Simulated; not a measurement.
# CH6AlNS: one molecule under many settings

Aim: run CH6AlNS under a spread of inputs, and see what each costs and gives.

Method: the settings change from run to run; program: unnamed code, Gaussian basis.

## 1. The relaxed structure

The geometry comes from an earlier relaxation with PBE0-D4 in a triple-zeta def2 set; it is a stationary point, not always the lowest conformer.

SMILES `C[NH][AlH][SH]`, 10 atoms, charge 0, spin multiplicity 1.

Atoms are counted from 1 here; the program's logs count them from 0.

Bond lengths: C1–N2 1.445 Å, C1–H5 1.096 Å, C1–H6 1.096 Å, C1–H7 1.092 Å, N2–Al3 1.766 Å, N2–H8 1.010 Å, Al3–S4 2.189 Å, Al3–H9 1.576 Å, S4–H10 1.344 Å. Angles: N2–C1–H5 112.4°, N2–C1–H6 112.3°, N2–C1–H7 110.2°, H5–C1–H6 107.8°, H5–C1–H7 106.9°, H6–C1–H7 106.9°, C1–N2–Al3 131.3°, C1–N2–H8 111.7°, Al3–N2–H8 117.0°, N2–Al3–S4 121.3°, N2–Al3–H9 119.4°, S4–Al3–H9 119.3°, Al3–S4–H10 94.3°.

## 2. HF/def2-SVP

This run has coordinates scaled by 0.92, finite nuclei.

Contents of in.yaml:

```yaml
crystal:
  periodic: [false, false, false]
  atoms:
    - {symbol: C, position_ang: [-0.834435, 0.955830, 0.080447]}
    - {symbol: N, position_ang: [0.227429, 0.386008, 0.642616]}
    - {symbol: Al, position_ang: [1.086478, -0.927278, 0.223562]}
    - {symbol: S, position_ang: [0.614513, -2.008081, -1.408903]}
    - {symbol: H, position_ang: [-0.648244, 1.899113, -0.224317]}
    - {symbol: H, position_ang: [-1.628188, 0.984009, 0.701981]}
    - {symbol: H, position_ang: [-1.118156, 0.436404, -0.731881]}
    - {symbol: H, position_ang: [0.500816, 0.843761, 1.403630]}
    - {symbol: H, position_ang: [2.214918, -1.330114, 1.039981]}
    - {symbol: H, position_ang: [-0.338678, -1.286573, -1.724358]}
basis:
  gaussian: {orbitals: def2-SVP, nuclear_model: gaussian}
hamiltonian: {xc: {name: HF}}
```

Launch:

```sh
$ dft run in.yaml --threads 2 --pin off --events-out ev --progress --plain --max-ram 4352MiB
```

What it wrote:

```text
Functional definition: HF
  name "HF"
  cite "Fock, Z. Phys. 61, 126 (1930) doi:10.1007/BF01340294"
  parent pbe
  exchange = exact_x
  correlation = 0
911 factors; integrals over basis functions are off by at most 1.2e-3 eV
mean field evaluation 1: about -19996.7634 eV, gradient 3.6e1 eV
mean field evaluation 2: about -19996.7741 eV, gradient 3.6e1 eV
mean field evaluation 4: about -19999.8512 eV, gradient 3.3e0 eV
mean field evaluation 8: about -19999.8916 eV, gradient 1.5e-4 eV
mean field -19999.89160166 eV, -734.9824599474 hartree, gradient 1.9e-5 eV, S^2 0.000000; 0 other end points of the search recorded, 0 dependent functions left out
reference -19999.89160166 eV, -734.9824599474 hartree; 24, 24 occupied and 70, 70 virtual orbitals, 911 factors
Total energy: -19999.89160166 eV, -734.9824599474 hartree
```

It took 0.9 s on 2 threads of Arm Neoverse N1, shared host.

## 3. wB97X/6-31G*

Contents of in.yaml:

```yaml
crystal:
  periodic: [false, false, false]
  atoms:
    - {symbol: C, position_ang: [-0.906994, 1.038946, 0.087443]}
    - {symbol: N, position_ang: [0.247205, 0.419574, 0.698496]}
    - {symbol: Al, position_ang: [1.180954, -1.007911, 0.243002]}
    - {symbol: S, position_ang: [0.667949, -2.182696, -1.531416]}
    - {symbol: H, position_ang: [-0.704613, 2.064253, -0.243822]}
    - {symbol: H, position_ang: [-1.769770, 1.069575, 0.763023]}
    - {symbol: H, position_ang: [-1.215387, 0.474352, -0.795523]}
    - {symbol: H, position_ang: [0.544365, 0.917131, 1.525685]}
    - {symbol: H, position_ang: [2.407520, -1.445776, 1.130415]}
    - {symbol: H, position_ang: [-0.368128, -1.398449, -1.874302]}
basis:
  gaussian: {orbitals: "6-31G*"}
hamiltonian: {xc: {name: wB97X}}
output: {forces: true}
```

Launched as before.

What it wrote:

```text
Functional definition: wB97X
  name "wB97X"
  cite "Chai & Head-Gordon, J. Chem. Phys. 128, 084106 (2008) doi:10.1063/1.2834918"
  cite "Becke, J. Chem. Phys. 107, 8554 (1997) doi:10.1063/1.475007"
  parameter omega = 0.3/bohr
  parameter cx = 0.157706
  parameter cx1 = 0.726479
  parameter cx2 = 1.04760
  parameter cx3 = -5.70635
  parameter cx4 = 13.2794
  parameter css1 = -4.33879
  parameter css2 = 18.2308
  parameter css3 = -31.7430
  parameter css4 = 17.2901
  parameter cos1 = 2.37031
  parameter cos2 = -11.3995
  parameter cos3 = 6.58405
  parameter cos4 = -3.78132
  # The coefficients of nought are those of the uniform gas.
  exchange = spin_sum(e_x_unif_sr(omega)*poly(b97_u_x, 1 - cx, cx1, cx2, cx3, cx4)) + cx*exact_x_sr(omega)
      + exact_x_lr(omega)
  correlation = spin_sum(e_c_pw_same_spin*poly(b97_u_same, 1, css1, css2, css3, css4))
      + integral(e_c_pw_opposite_spin*poly(b97_u_opposite, 1, cos1, cos2, cos3, cos4))
805 factors; integrals over basis functions are off by at most 6.4e-4 eV
238 factors; integrals over basis functions are off by at most 4.5e-6 eV
mean field evaluation 1: about -20052.6557 eV, gradient 4.4e1 eV
mean field evaluation 2: about -20053.0058 eV, gradient 4.3e1 eV
mean field evaluation 4: about -20056.8348 eV, gradient 1.2e0 eV
mean field evaluation 8: about -20056.9807 eV, gradient 4.6e-2 eV
mean field evaluation 16: about -20056.9807 eV, gradient 3.7e-5 eV
mean field -20056.98069852 eV, -737.0804455609 hartree, gradient 3.7e-5 eV, S^2 0.000000; 0 other end points of the search recorded, 0 dependent functions left out
the calculation of the forces begins
reference -20056.98066510 eV, -737.0804443327 hartree; 24, 24 occupied and 56, 56 virtual orbitals, 805 factors
Total energy: -20056.98066510 eV, -737.0804443327 hartree
Atom 0 at    -0.906994     1.038946     0.087443 Å, force    -0.149690     0.116071    -0.043731 eV/Å
Atom 1 at     0.247205     0.419574     0.698496 Å, force     0.019319    -0.014954     0.005252 eV/Å
Atom 2 at     1.180954    -1.007911     0.243002 Å, force     0.168228    -0.188774    -0.009910 eV/Å
Atom 3 at     0.667949    -2.182696    -1.531416 Å, force    -0.043355     0.065238     0.019302 eV/Å
Atom 4 at    -0.704613     2.064253    -0.243822 Å, force     0.023928     0.071018    -0.019928 eV/Å
Atom 5 at    -1.769770     1.069575     0.763023 Å, force    -0.055348    -0.003761     0.054071 eV/Å
Atom 6 at    -1.215387     0.474352    -0.795523 Å, force    -0.029261    -0.061658    -0.093704 eV/Å
Atom 7 at     0.544365     0.917131     1.525685 Å, force     0.045009     0.072604     0.122544 eV/Å
Atom 8 at     2.407520    -1.445776     1.130415 Å, force     0.040083    -0.014243     0.028369 eV/Å
Atom 9 at    -0.368128    -1.398449    -1.874302 Å, force    -0.018913    -0.041541    -0.062265 eV/Å
Dipole moment:    -0.235031     0.495958     0.252020 e Å
```

Run time: 8 s. Hardware: 2 threads of Arm Neoverse N1, shared host.

Largest force 0.253 eV/Å, dipole 2.90 D.

## 4. PBE/6-31G

Set apart from the defaults: atoms shaken by 0.15 Å, D3(BJ) dispersion, relativity set to scalar.

Contents of in.yaml:

```yaml
crystal:
  periodic: [false, false, false]
  atoms:
    - {symbol: C, position_ang: [-0.726661, 0.907788, -0.101326]}
    - {symbol: N, position_ang: [0.159064, 0.423354, 0.788459]}
    - {symbol: Al, position_ang: [1.258337, -1.107257, 0.061152]}
    - {symbol: S, position_ang: [0.629307, -2.027786, -1.769455]}
    - {symbol: H, position_ang: [-0.796900, 1.793426, -0.110311]}
    - {symbol: H, position_ang: [-1.869043, 1.107597, 0.917918]}
    - {symbol: H, position_ang: [-1.236565, 0.409917, -1.075820]}
    - {symbol: H, position_ang: [0.566207, 0.885119, 1.503080]}
    - {symbol: H, position_ang: [2.388041, -1.393227, 0.985175]}
    - {symbol: H, position_ang: [-0.694412, -1.578782, -1.803258]}
basis:
  gaussian: {orbitals: 6-31G}
hamiltonian: {xc: {name: PBE}, dispersion: d3bj, pseudopotentials: {relativity: scalar}}
```

Same command.

What it wrote:

```text
Functional definition: PBE
  name "PBE"
  cite "Perdew, Burke & Ernzerhof, Phys. Rev. Lett. 77, 3865 (1996) doi:10.1103/PhysRevLett.77.3865"
  parent pbe
  parameter kappa = 0.804
  parameter beta = 0.06672455060314922
  exchange = pbe_x(kappa = kappa, mu = beta*pi^2/3)
  correlation = pbe_c(beta = beta)
729 factors; integrals over basis functions are off by at most 2.9e-4 eV
mean field evaluation 1: about -20065.4803 eV, gradient 7.0e1 eV
mean field evaluation 2: about -19992.3506 eV, gradient 1.5e2 eV
mean field evaluation 4: about -20076.6220 eV, gradient 1.9e1 eV
mean field evaluation 8: about -20077.7735 eV, gradient 4.0e-1 eV
mean field evaluation 16: about -20077.7611 eV, gradient 9.1e-5 eV
mean field -20077.76109181 eV, -737.8441109286 hartree, gradient 6.3e-6 eV, S^2 0.000000; 0 other end points of the search recorded, 0 dependent functions left out
reference -20077.76113347 eV, -737.8441124598 hartree; 24, 24 occupied and 32, 32 virtual orbitals, 729 factors
Total energy: -20077.97988485 eV, -737.8521514247 hartree
Relativity: scalar
```

Run time: 1.6 s. Hardware: 2 threads of Arm Neoverse N1, shared host.

## 5. BLYP/6-31G

Set apart from the defaults: a point charge of -1.00 e beside it, D4 dispersion, high accuracy.

Contents of in.yaml:

```yaml
crystal:
  periodic: [false, false, false]
  atoms:
    - {symbol: C, position_ang: [-0.906994, 1.038946, 0.087443]}
    - {symbol: N, position_ang: [0.247205, 0.419574, 0.698496]}
    - {symbol: Al, position_ang: [1.180954, -1.007911, 0.243002]}
    - {symbol: S, position_ang: [0.667949, -2.182696, -1.531416]}
    - {symbol: H, position_ang: [-0.704613, 2.064253, -0.243822]}
    - {symbol: H, position_ang: [-1.769770, 1.069575, 0.763023]}
    - {symbol: H, position_ang: [-1.215387, 0.474352, -0.795523]}
    - {symbol: H, position_ang: [0.544365, 0.917131, 1.525685]}
    - {symbol: H, position_ang: [2.407520, -1.445776, 1.130415]}
    - {symbol: H, position_ang: [-0.368128, -1.398449, -1.874302]}
basis:
  gaussian: {orbitals: 6-31G, point_charges: [{charge: -1.00, position_ang: [7.004, 0.197, 0.633]}]}
hamiltonian: {xc: {name: BLYP}, dispersion: d4}
accuracy: high
output: {forces: true}
```

Launched as before.

What it wrote:

```text
Functional definition: BLYP
  name "BLYP"
  cite "Becke, Phys. Rev. A 38, 3098 (1988) doi:10.1103/PhysRevA.38.3098"
  cite "Lee, Yang & Parr, Phys. Rev. B 37, 785 (1988) doi:10.1103/PhysRevB.37.785"
  parameter beta = 0.0042
  parameter a = 0.04918
  parameter b = 0.132
  parameter c = 0.2533
  parameter d = 0.349
  exchange = b88_x(beta = beta)
  correlation = lyp_c(a = a, b = b, c = c, d = d)
1444 factors; integrals over basis functions are off by at most 4.6e-9 eV
mean field evaluation 1: about -20043.3120 eV, gradient 6.9e1 eV
mean field evaluation 2: about -19990.9817 eV, gradient 1.4e2 eV
mean field evaluation 4: about -20053.9759 eV, gradient 1.3e1 eV
mean field evaluation 8: about -20054.5331 eV, gradient 4.1e-1 eV
mean field evaluation 16: about -20054.5338 eV, gradient 8.9e-6 eV
mean field -20054.53384818 eV, -736.9905254694 hartree, gradient 4.1e-8 eV, S^2 0.000000; 0 other end points of the search recorded, 0 dependent functions left out
the calculation of the forces begins
reference -20054.53390459 eV, -736.9905275425 hartree; 24, 24 occupied and 32, 32 virtual orbitals, 1444 factors
Total energy: -20054.95785236 eV, -737.0061073357 hartree
Atom 0 at    -0.906994     1.038946     0.087443 Å, force    -0.397167     0.191071    -0.278931 eV/Å
Atom 1 at     0.247205     0.419574     0.698496 Å, force    -0.201100     0.161106     0.178234 eV/Å
Atom 2 at     1.180954    -1.007911     0.243002 Å, force     1.255267    -0.172404     0.837585 eV/Å
Atom 3 at     0.667949    -2.182696    -1.531416 Å, force     0.435081    -1.200618    -0.639961 eV/Å
Atom 4 at    -0.704613     2.064253    -0.243822 Å, force     0.044973     0.379440    -0.123308 eV/Å
Atom 5 at    -1.769770     1.069575     0.763023 Å, force    -0.356462     0.043073     0.235453 eV/Å
Atom 6 at    -1.215387     0.474352    -0.795523 Å, force    -0.131174    -0.181180    -0.328073 eV/Å
Atom 7 at     0.544365     0.917131     1.525685 Å, force     0.318498     0.261183     0.494842 eV/Å
Atom 8 at     2.407520    -1.445776     1.130415 Å, force     0.067419    -0.111498     0.132647 eV/Å
Atom 9 at    -0.368128    -1.398449    -1.874302 Å, force    -1.019311     0.606096    -0.514436 eV/Å
Dipole moment:    -0.119745     0.583152     0.319094 e Å
```

It took 7 s on 2 threads of Arm Neoverse N1, shared host.

Largest force 1.519 eV/Å, dipole 3.24 D.

[end of part 1 of 2]
